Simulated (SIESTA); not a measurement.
Si:

```xyz
2
Lattice="0.0000 2.7219 2.7219 2.7219 0.0000 2.7219 2.7219 2.7219 0.0000" Properties=species:S:1:pos:R:3 pbc="T T T"
Si    2.7219    2.7219    2.7219
Si    4.0828    4.0828    4.0828
```

```yaml
Program: SIESTA 5.4.2
Task: relaxation of cell and atoms
Functional: PBE
Potentials_or_basis: PseudoDojo 0.4 standard (PBE files)
Basis: TZ (energy shift 0.002 Ry)
Grid_cutoff: 500 Ry
Energy_shift: 0.002 Ry
k_mesh: 8 × 8 × 8
Occupations: fermi-dirac, width 0.05 eV
Spin: no spin polarisation
```

At the start: pressure 7.7 GPa; volume 20.16 Å³/atom.

**Question.** Where does the relaxation end?

**Answer.** Over 3 steps the energy falls by 38.9 meV/atom and the volume is 21.84 Å³/atom (+8.3 %); space group Fd-3m (No. 227, to 0.05 Å).

The path:
```
step  energy change (eV)  largest force (eV/Å)  pressure (GPa)  volume (Å³)
   1              0.0000                0.0000            7.70        40.33
   2             -0.0349                0.0000            5.58        41.18
   3             -0.0777                0.0000            0.18        43.69
```

Final structure:
```
Si
1.0
     0.00000    2.79535    2.79535
     2.79535    0.00000    2.79535
     2.79535    2.79535    0.00000
Si
2
Direct
  0.50000 0.50000 0.50000
  0.75000 0.75000 0.75000
```

Caveat: the basis has no polarisation orbitals; the basis of atomic orbitals isn't converged, which shifts pressures, moduli and gaps.

Cost: the SIESTA run behind this (2 atoms in its input, 3 SCF iterations) took 40 s of wall time on one thread of Arm Neoverse V1. The host was shared with other jobs, which can slow a run.
